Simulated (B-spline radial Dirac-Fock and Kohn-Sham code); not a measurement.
**An X-ray data sheet for Pu⁷⁰⁺, step by step**

What does theory give for plutonium as Pu⁷⁰⁺? The session works out its X-ray form factor and Compton profile and the binding energy of each subshell.

Method: a free atom or ion on a radial basis; each step names its model; computed with B-spline radial Dirac-Fock and Kohn-Sham code, version 2.

## (1) The atom as given

Pu⁷⁰⁺, configuration [Ar] 3d6.

```yaml
nuclear_charge: 94
electrons: 24
mass_number: 244
nuclear_rms_radius: 5.8948 fm
```

Outer shells as boxes (Hund's rule, for the drawing alone; heavy ions are jj-coupled, and the calculation averages over the configuration):

```
[Ar] core
3d [↑↓][↑ ][↑ ][↑ ][↑ ]
```

## (2) Form factor and Compton profile

Model: Dirac-Fock average of configuration, finite nucleus; form factor of the spherical density, Waller-Hartree incoherent function, impulse-approximation Compton profiles.

Settings, as recorded:

```ini
task = scatter
Z = 94
charge = 70
configuration = 1s2 2s2 2p6 3s2 3p6 3d6
mass_number = 244
rms_radius = 5.8948  # fm
s = [0.0, 0.05, 0.1, 0.15, 0.2, 0.25, 0.3, 0.35, 0.4, 0.45, 0.5, 0.6, 0.7, 0.8, 0.9, 1.0, 1.1, 1.2, 1.4, 1.6, 1.8, 2.0, 2.5, 3.0, 3.5, 4.0, 5.0, 6.0]  # 1/A
pz = [0, 0.1, 0.14, 0.21, 0.3, 0.43, 0.63, 0.9, 1.3, 1.9, 2.7, 3.9, 5.6, 8.1, 12.0, 17.0, 24.0, 35.0, 51.0, 73.0, 110.0]  # a.u.
photon_energy = [1000, 2000, 5000, 17479.3, 30000, 50000, 100000, 500000]  # eV
```

Results of the run (chosen fields of its result record, rounded):

```text
status: converged
form_factor [e]: [24.0, 23.994, 23.977, 23.947, 23.906, 23.854, 23.79, 23.714, 23.628, 23.531, 23.422, 23.174, 22.886, 22.56, 22.198, 21.803, 21.379, 20.928, 19.958, 18.92, 17.841, 16.744, 14.07, 11.694, 9.7533, 8.2696, 6.4098, 5.4146]
incoherent: [5.0928e-11, 0.0053824, 0.021514, 0.048351, 0.085816, 0.13381, 0.19219, 0.2608, 0.33945, 0.42792, 0.52599, 0.74981, 1.0086, 1.2996, 1.62, 1.9668, 2.3367, 2.7266, 3.5534, 4.4223, 5.3108, 6.1994, 8.3283, 10.223, 11.846, 13.215, 15.357, 16.951]
compton_total [1/a.u.]: [0.59273, 0.59271, 0.59269, 0.59265, 0.59258, 0.59242, 0.59207, 0.59138, 0.58992, 0.58673, 0.58059, 0.56738, 0.54061, 0.48638, 0.38278, 0.26082, 0.1527, 0.073628, 0.029899, 0.011566, 0.0036746]
shells: ["1s1/2", "2s1/2", "2p1/2", "2p3/2", "3s1/2", "3p1/2", "3p3/2", "3d3/2", "3d5/2"]
occupation: [2.0, 2.0, 2.0, 4.0, 2.0, 2.0, 4.0, 2.4, 3.6]
mean_momentum [a.u.]: [116.11, 41.483, 53.619, 42.668, 21.468, 25.368, 22.228, 26.478, 25.524]
r2 [bohr^2]: 0.31899
r_inverse [1/bohr]: 622.31
r1 [bohr]: 2.3152
coherent [b]: [382.94, 382.21, 377.16, 319.33, 238.34, 142.1, 57.006, 3.867]
incoherent_cross_section [b]: [0.0046323, 0.018405, 0.11219, 1.1509, 2.6198, 4.5755, 6.7956, 6.3219]
radial_jk:
  3d: {"j0": [1.0, 0.99966, 0.99862, 0.99691, 0.99451, 0.99143, 0.98768, 0.98327, 0.97821, 0.9725, 0.96616, 0.95164, 0.93476, 0.91565, 0.89447, 0.87138, 0.84654, 0.82015, 0.76345, 0.70281, 0.63977, 0.57581, 0.42027, 0.28307, 0.17278, 0.091209, 0.00080007, -0.027597], "j2": [0.0, 0.00013768, 0.00055029, 0.0012366, 0.0021946, 0.0034215, 0.0049136, 0.0066665, 0.0086751, 0.010933, 0.013435, 0.019138, 0.025718, 0.0331, 0.041202, 0.049933, 0.059198, 0.068899, 0.089203, 0.11003, 0.13061, 0.15021, 0.19122, 0.21637, 0.22419, 0.21693, 0.17442, 0.12153], "j4": [0.0, 7.5732e-09, 1.2108e-07, 6.1226e-07, 1.9318e-06, 4.7064e-06, 9.7337e-06, 1.7977e-05, 3.056e-05, 4.8754e-05, 7.3976e-05, 0.00015181, 0.00027782, 0.00046731, 0.00073669, 0.0011031, 0.0015837, 0.0021956, 0.0038772, 0.0062617, 0.0094326, 0.013434, 0.026967, 0.044438, 0.063525, 0.081569, 0.10657, 0.11249], "r2": 0.018685, "r4": 0.00058572, "r6": 2.7691e-05}
```

The scattering functions against s = sin θ / λ:

```csv
s (1/Å),f (e),f / N,S(s)
0,24.00,1.000,0
0.100,23.98,0.999,0.02151
0.200,23.91,0.996,0.08582
0.300,23.79,0.991,0.1922
0.400,23.63,0.984,0.3394
0.500,23.42,0.976,0.5260
0.700,22.89,0.954,1.009
0.900,22.20,0.925,1.620
1.10,21.38,0.891,2.337
1.40,19.96,0.832,3.553
1.80,17.84,0.743,5.311
2.50,14.07,0.586,8.328
3.50,9.753,0.406,11.85
5.00,6.410,0.267,15.36
```

## (3) Hole states by ΔSCF

Model: Dirac-Fock average of configuration, Delta-SCF, finite nucleus, first-order Breit with its frequency dependence, self-energy and vacuum polarisation.

The run's settings:

```ini
task = binding
```

Results of the run (chosen fields of its result record, rounded):

```text
status: converged
shells: ["K", "L1", "L2", "L3", "M1", "M2", "M3", "M4,5"]
total_energy_parts [Ha]: [-24494.3023, 40.0906994, -3.94432144, -1.07223574, 36.7739248, -8.98439888]
koopmans [eV]: [127969.0, 28425.0, 27621.9, 23313.5, 10669.6, 10326.2, 9233.83, 8639.59]
dirac_coulomb [eV]: [127917.0, 28408.9, 27601.4, 23297.7, 10667.2, 10323.2, 9231.68, 8636.61]
gaunt [eV]: [-571.0, -71.3109, -117.483, -73.2444, -17.0658, -27.3806, -17.2547, -10.4811]
retardation [eV]: [41.3716, 6.49265, 10.8815, 11.1399, 1.87545, 2.87122, 2.91496, 1.67334]
breit_frequency [eV]: [13.463, -0.997406, -0.603129, 6.15705, -0.282769, -0.516102, 1.50371, 0.0182676]
self_energy [eV]: [-373.305, -62.763, -6.53182, -6.18037, -16.0099, -2.29373, -2.01709, 0.318228]
vacuum_polarisation [eV]: [96.0942, 15.596, 2.03464, -0.395725, 3.95823, 0.608781, -0.101812, -0.114392]
binding [eV]: [127124.0, 28295.9, 27489.7, 23235.2, 10639.7, 10296.5, 9216.73, 8628.02]
mean_radius [bohr]: [0.0132238, 0.054414, 0.0439592, 0.0542609, 0.137599, 0.128691, 0.145083, 0.128946]
```

total_energy_parts: Dirac-Coulomb, Gaunt, retardation, frequency dependence, self-energy, vacuum polarisation. 

The binding energies by parts, in eV; the parts add up.

```
     level        -ε  relaxation    Breit      QED   binding
    K (1s)  127969.3      -52.12  -516.16  -277.21  127123.8
   L1 (2s)   28425.0      -16.07   -65.82   -47.17   28295.9
L2 (2p1/2)   27621.9      -20.53  -107.20    -4.50   27489.7
L3 (2p3/2)   23313.5      -15.76   -55.95    -6.58   23235.2
   M1 (3s)   10669.6       -2.36   -15.47   -12.05   10639.7
M2 (3p1/2)   10326.2       -3.01   -25.03    -1.68   10296.5
M3 (3p3/2)    9233.8       -2.15   -12.84    -2.12    9216.7
 M4,5 (3d)    8639.6       -2.98    -8.79     0.20    8628.0
```

## (4) What came out

| quantity | value |
| --- | --- |
| rms radius of the electron cloud | 0.115 bohr |
| form factor halves at | 2.9 1/Å |
| Compton profile at zero | 0.5927 1/a.u. |
| deepest level listed, K (1s) | 127123.8 eV |
| least bound, M4,5 (3d) | 8628.0 eV |
| ionisation energy, NIST (theoretical) | 8540.00 eV |

The form factor starts at the 24 electrons and halves by s = 2.9 1/Å. Incoherent scattering outweighs coherent from 500 keV on, among the energies asked. The K (1s) level lies 52.1 eV under Koopmans' value by relaxation alone; Breit gives -516.16 and QED -277.21 eV. NIST's ionisation energy differs by -88.02 eV from the least binding energy; the calculation averages open shells over their j components and terms. The Hartree-Fock and Dirac-Fock values hold no electron correlation.
